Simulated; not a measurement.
# O on a Ta(100) slab cut from the Fm-3m phase: a line through a two-coordinate scan, part 2 of 2

Aim: follow the energy of O on a Ta(100) slab cut from the Fm-3m phase (3 atoms of substrate and one adsorbate in a 1 × 1 cell) along one coordinate, height of O4 above the plane of Ta3, with the other held at position of O4 along the diagonal of the surface cell, from above Ta3 = 2.11 Å.

DFT PBE, scalar-relativistic, plane waves, PAW. Earlier steps stand in the parts before.

## (6) Grid point (2.11 Å, 2.51 Å)

input.yaml

```yaml
crystal:
  lattice:
    - [2.9861255105, 0.0, 0.0]
    - [0.0, 2.9861255105, 0.0]
    - [0.0, 0.0, 21.1753974621]
  atoms:
    - { symbol: Ta, position: [0.5, 0.5, 0.1888984614] }
    - { symbol: Ta, position: [0.0, 0.0, 0.2874984376] }
    - { symbol: Ta, position: [0.5, 0.5, 0.3860800005] }
    - { symbol: O, position: [1.0, 1.0, 0.504613785], spin: 2.0 }
basis:
  ecutwfc: 420
kpoints:
  mp_grid: { grid: [9, 9, 1] }
hamiltonian:
  xc: pbe
scf:
  occupations: { method: gaussian, width: 0.1 }
output:
  forces: true
  eigenvalues: true
  populations: true
magnetization:
  spin_polarized: true
efield:
  axis: 3
  dipole_correction: true
  ramp_width: 0.04
```

Run with:

```bash
dft run input.yaml --threads 1 --pin off --max-ram 3072MiB --backend cpu --events-out ev --progress --plain --runs-dir out
```

The log of the run, shortened:

```text
Warning: RAYON_NUM_THREADS=1 ignored (pool sized by the plan → 1); use --threads N
[...]
Pseudopotentials: kind: paw
Pseudopotential: Ta, paw, valence charge 13, recommended cutoff 420 eV (normal), Ta.paw
Pseudopotential: O, paw, valence charge 6, recommended cutoff 420 eV (normal), O.paw
Functional definition: PBE
[...]
Crystal: 4 atoms, lattice volume = 188.820 Å³
Basis set: ecut = 420 eV, 3555 PW (Γ), exchange–correlation on 40×40×288 points (8 copies of the dense FFT grid, shifted against one another)
Bands: 29, of which v1, the nominal top of the filled ones, is band 23 counted from 1 (22 counted from 0)
Symmetry: 8 space group operations
k-points: 15 of 81
[...]
Starting moments: Σ|m| = 2 μB on 1 of 4 sites
[...]
Free energy (F): -30356.916612 eV
[...]
E sigma→0 (E₀):  -30356.910896 eV
Entropy (-TS):   -0.011432 eV (-2.858 meV/atom)
Fermi energy:    1.623500 eV
Dipole field:    D = -0.165961 V/Å  (p = -0.173177 e·Å, saw-weighted, corrected)
Work function:   Φ+ = 8.0992 eV   Φ− = 4.5849 eV
Levels:          The Fermi level and band energies are counted from a zero that moves with the ramp; work functions are not
[...]
--- Forces (eV/Å), atoms counted from 1 ---
  atom   1  Ta     0.00000000     0.00000000     0.14867891
  atom   2  Ta     0.00000000     0.00000000    -0.46550266
  atom   3  Ta     0.00000000     0.00000000     2.49666596
  atom   4  O      0.00000000     0.00000000    -2.17991800
[...]
--- Band table (eV; the first three rows and the last of 30) ---
[...]
--- Löwdin populations: 4 sites ---
  site symbol       q [e]    m [muB]
     0     Ta     12.9544    -0.0311
     1     Ta     12.7820    -0.0216
     2     Ta     12.6066    -0.3656
     3      O      6.2893     1.4487
  spilling = 0.008173 (of n_electrons = 45.000000)
```

It took 20 s on 1 thread of Arm Neoverse V2, shared host; peak memory 0.43 GiB.

Read from this run: work function 8.10 eV (top face), 4.58 eV (bottom face); dipole along +c -0.173 e·Å per cell.

## (7) The run at (2.11 Å, 2.91 Å)

input.yaml, as its differences from that of step 6:

```diff
@@ -9,3 +9,3 @@
     - { symbol: Ta, position: [0.5, 0.5, 0.3860800005] }
-    - { symbol: O, position: [1.0, 1.0, 0.504613785], spin: 2.0 }
+    - { symbol: O, position: [1.0, 1.0, 0.5235036311], spin: 2.0 }
 basis:
```

Run with:

```bash
dft run input.yaml --threads 1 --pin off --max-ram 3072MiB --backend cpu --events-out ev --progress --plain --runs-dir out
```

The log of the run, shortened:

```text
[...]
SCF converged after 14 iterations
Magnetization: 1.1404 μB (23.0702 up, 21.9298 down)
Absolute magnetization: 2.1902 μB (∫|ρ↑−ρ↓|, with the PAW one-centre terms)
Spin contamination: 0.4396 ħ² per cell (⟨S²⟩ above its minimum at these occupations)
Per-site moments (μB) at R_I (Å): [(-0.056771035095808234, 1.2249078158455338), (-0.03126160983012889, 1.2247947333004379), (-0.20293383407808036, 1.2247947333004379), (1.6398699853721124, 1.2317767730812499)]
Free energy (F): -30356.208111 eV
[...]
E sigma→0 (E₀):  -30356.199236 eV
Entropy (-TS):   -0.017749 eV (-4.437 meV/atom)
Fermi energy:    1.730746 eV
Dipole field:    D = -0.160292 V/Å  (p = -0.167262 e·Å, saw-weighted, corrected)
Work function:   Φ+ = 7.9237 eV   Φ− = 4.5294 eV
Levels:          The Fermi level and band energies are counted from a zero that moves with the ramp; work functions are not
[...]
--- Forces (eV/Å), atoms counted from 1 ---
  atom   1  Ta    -0.00000000     0.00000000     0.11717975
  atom   2  Ta     0.00000000     0.00000000    -0.34185990
  atom   3  Ta    -0.00000000     0.00000000     1.60178178
  atom   4  O      0.00000000     0.00000000    -1.37715625
[...]
--- Band table (eV; the first three rows and the last of 30) ---
[...]
--- Löwdin populations: 4 sites ---
  site symbol       q [e]    m [muB]
     0     Ta     12.9483    -0.0893
     1     Ta     12.7765    -0.0468
     2     Ta     12.7039    -0.3615
     3      O      6.2112     1.6696
  spilling = 0.008005 (of n_electrons = 45.000000)
```

Wall time 22 s (1 thread of Arm Neoverse V2, shared host); peak memory 0.43 GiB.

From the log: work function 7.92 eV (top face), 4.53 eV (bottom face); dipole along +c -0.167 e·Å per cell.

## (8) Grid point (2.11 Å, 3.41 Å)

input.yaml, as its differences from that of step 7:

```diff
@@ -9,3 +9,3 @@
     - { symbol: Ta, position: [0.5, 0.5, 0.3860800005] }
-    - { symbol: O, position: [1.0, 1.0, 0.5235036311], spin: 2.0 }
+    - { symbol: O, position: [1.0, 1.0, 0.5471159388], spin: 2.0 }
 basis:
```

Run with:

```bash
dft run input.yaml --threads 1 --pin off --max-ram 3072MiB --backend cpu --events-out ev --progress --plain --runs-dir out
```

The log of the run, shortened:

```text
[...]
SCF converged after 14 iterations
Magnetization: 1.6977 μB (23.3488 up, 21.6512 down)
Absolute magnetization: 2.0596 μB (∫|ρ↑−ρ↓|, with the PAW one-centre terms)
Spin contamination: 0.2575 ħ² per cell (⟨S²⟩ above its minimum at these occupations)
Per-site moments (μB) at R_I (Å): [(-0.04222047398066262, 1.2249078158455338), (-0.02196200998756948, 1.2247947333004379), (0.025009698710083298, 1.2247947333004379), (1.8016267717745855, 1.2317767730812499)]
Free energy (F): -30355.731675 eV
[...]
E sigma→0 (E₀):  -30355.719991 eV
Entropy (-TS):   -0.023367 eV (-5.842 meV/atom)
Fermi energy:    1.835360 eV
Dipole field:    D = -0.145927 V/Å  (p = -0.152272 e·Å, saw-weighted, corrected)
Work function:   Φ+ = 7.6361 eV   Φ− = 4.5461 eV
Levels:          The Fermi level and band energies are counted from a zero that moves with the ramp; work functions are not
[...]
--- Forces (eV/Å), atoms counted from 1 ---
  atom   1  Ta     0.00000000     0.00000000     0.06318432
  atom   2  Ta     0.00000000     0.00000000    -0.18379713
  atom   3  Ta     0.00000000     0.00000000     0.76334598
  atom   4  O      0.00000000     0.00000000    -0.64273050
[...]
--- Band table (eV; the first three rows and the last of 30) ---
[...]
--- Löwdin populations: 4 sites ---
  site symbol       q [e]    m [muB]
     0     Ta     12.9398    -0.0695
     1     Ta     12.7709    -0.0318
     2     Ta     12.7994    -0.0178
     3      O      6.1344     1.8322
  spilling = 0.007899 (of n_electrons = 45.000000)
```

Run time: 23 s. Hardware: 1 thread of Arm Neoverse V2, shared host; peak memory 0.43 GiB.

Read from this run: work function 7.64 eV (top face), 4.55 eV (bottom face); dipole along +c -0.152 e·Å per cell.

## (9) Grid point (2.11 Å, 4.11 Å)

input.yaml, as its differences from that of step 8:

```diff
@@ -9,3 +9,3 @@
     - { symbol: Ta, position: [0.5, 0.5, 0.3860800005] }
-    - { symbol: O, position: [1.0, 1.0, 0.5471159388], spin: 2.0 }
+    - { symbol: O, position: [1.0, 1.0, 0.5801731696], spin: 2.0 }
 basis:
```

Run with:

```bash
dft run input.yaml --threads 1 --pin off --max-ram 3072MiB --backend cpu --events-out ev --progress --plain --runs-dir out
```

The log of the run, shortened:

```text
Warning: RAYON_NUM_THREADS=1 ignored (pool sized by the plan → 1); use --threads N
[...]
Pseudopotentials: kind: paw
Pseudopotential: Ta, paw, valence charge 13, recommended cutoff 420 eV (normal), Ta.paw
Pseudopotential: O, paw, valence charge 6, recommended cutoff 420 eV (normal), O.paw
Functional definition: PBE
[...]
Crystal: 4 atoms, lattice volume = 188.820 Å³
Basis set: ecut = 420 eV, 3555 PW (Γ), exchange–correlation on 40×40×288 points (8 copies of the dense FFT grid, shifted against one another)
Bands: 29, of which v1, the nominal top of the filled ones, is band 23 counted from 1 (22 counted from 0)
Symmetry: 8 space group operations
k-points: 15 of 81
[...]
Starting moments: Σ|m| = 2 μB on 1 of 4 sites
[...]
SCF iter   1: F=—  HF=-30357.596285 eV  |F-HF|=—  |Δ(HF+E_count)|=         —  Δρ=2.28e-2 (↑2.04e-2 ↓2.28e-2)  dr2=2.14e1  dr2_m=3.05e-2  M=1.570 μB ∫|m|=1.652 μB  β_m=1.00  ethr=3.10e-3  p=-0.000 e·Å  D=-3.32e-6 V/Å  ΔV_dip=0.00 eV  dr2_dipole=2.95e0  V_vac-E_F(+/−)=6.56/6.56 eV  [...]
WARN: efield: at this solve's end the planar-averaged density reaches 2.93e-5 e/Å³ inside the ramp window [0.8173, 0.9518] (bound 1e-5 e/Å³); by the running means of the window's planes the mean density over a ramp is at most 2.57e-5 e/Å³, which is held to the bound (the quickstart, § The [...]
E sigma→0 (E₀):  -30355.454115 eV
Entropy (-TS):   -0.024687 eV (-6.172 meV/atom)
Fermi energy:    1.945840 eV
Dipole field:    D = -0.128066 V/Å  (p = -0.133635 e·Å, saw-weighted, corrected)
Work function:   Φ+ = 7.2847 eV   Φ− = 4.5726 eV
Levels:          The Fermi level and band energies are counted from a zero that moves with the ramp; work functions are not
Vacuum region:   at the solve's end the planar-averaged density reaches 2.93e-5 e/Å³ inside the ramp window [0.8173, 0.9518] (bound 1e-5 e/Å³); by the running means of the window's planes the mean density over a ramp is at most 2.57e-5 e/Å³, which is held to the bound (the quickstart, § [...]
--- Forces (eV/Å), atoms counted from 1 ---
  atom   1  Ta     0.00000000     0.00000000     0.03169175
  atom   2  Ta     0.00000000     0.00000000    -0.02532894
  atom   3  Ta     0.00000000     0.00000000     0.18579571
  atom   4  O     -0.00000000     0.00000000    -0.19214799
[...]
--- Band table (eV; the first three rows and the last of 30) ---
[...]
--- Löwdin populations: 4 sites ---
  site symbol       q [e]    m [muB]
     0     Ta     12.9346    -0.0068
     1     Ta     12.7706     0.0048
     2     Ta     12.8700     0.0384
     3      O      6.0731     1.9192
  spilling = 0.007815 (of n_electrons = 45.000000)
```

It took 21 s on 1 thread of Arm Neoverse V2, shared host; peak memory 0.43 GiB.

From the log: work function 7.28 eV (top face), 4.57 eV (bottom face); dipole along +c -0.134 e·Å per cell.

## (10) Results

What follows sums up all 2 parts.

```
height of O4 above the plane of Ta3 (Å)  step  energy (eV)  slope (eV per Å)  magnetic moment (μB per cell)  work function of the top face (eV)  dipole moment (e·Å)
                                   0.61     3          0.0             −0.31                           0.00                                3.19                 0.07
                                   1.09     4         0.48              2.66                           0.00                                5.57                −0.05
                                   1.56     5          2.4              4.99                           0.00                                7.72                −0.16
                                   2.04     –          4.5              3.46                           0.97                                8.24                −0.18
                                   2.51     6          5.8              2.18                           1.00                                8.10                −0.17
                                   2.91     7          6.5              1.38                           1.14                                7.92                −0.17
                                   3.41     8          7.0              0.64                           1.70                                7.64                −0.15
                                   4.11     9          7.3              0.19                           1.95                                7.28                −0.13
```

Energies count from the lowest point of the line. Rows without a step come from runs not printed here or follow by symmetry. Slopes come from the forces (and the stress, where the cell changes), not from differences of energies.

In words: The lowest point computed is at the end of the line, 0.61 Å, but the slope there points inward, so the minimum lies between it and the next point. The highest point computed, at 4.11 Å, lies 7.3 eV above the lowest. This is one cut through a surface in two coordinates; it holds the lowest point sampled, which need not be a minimum. The host is rigid and the atom is kept to this plane, so wells and barriers of the map are not those of diffusion. The runs treat Ta without spin-orbit coupling.
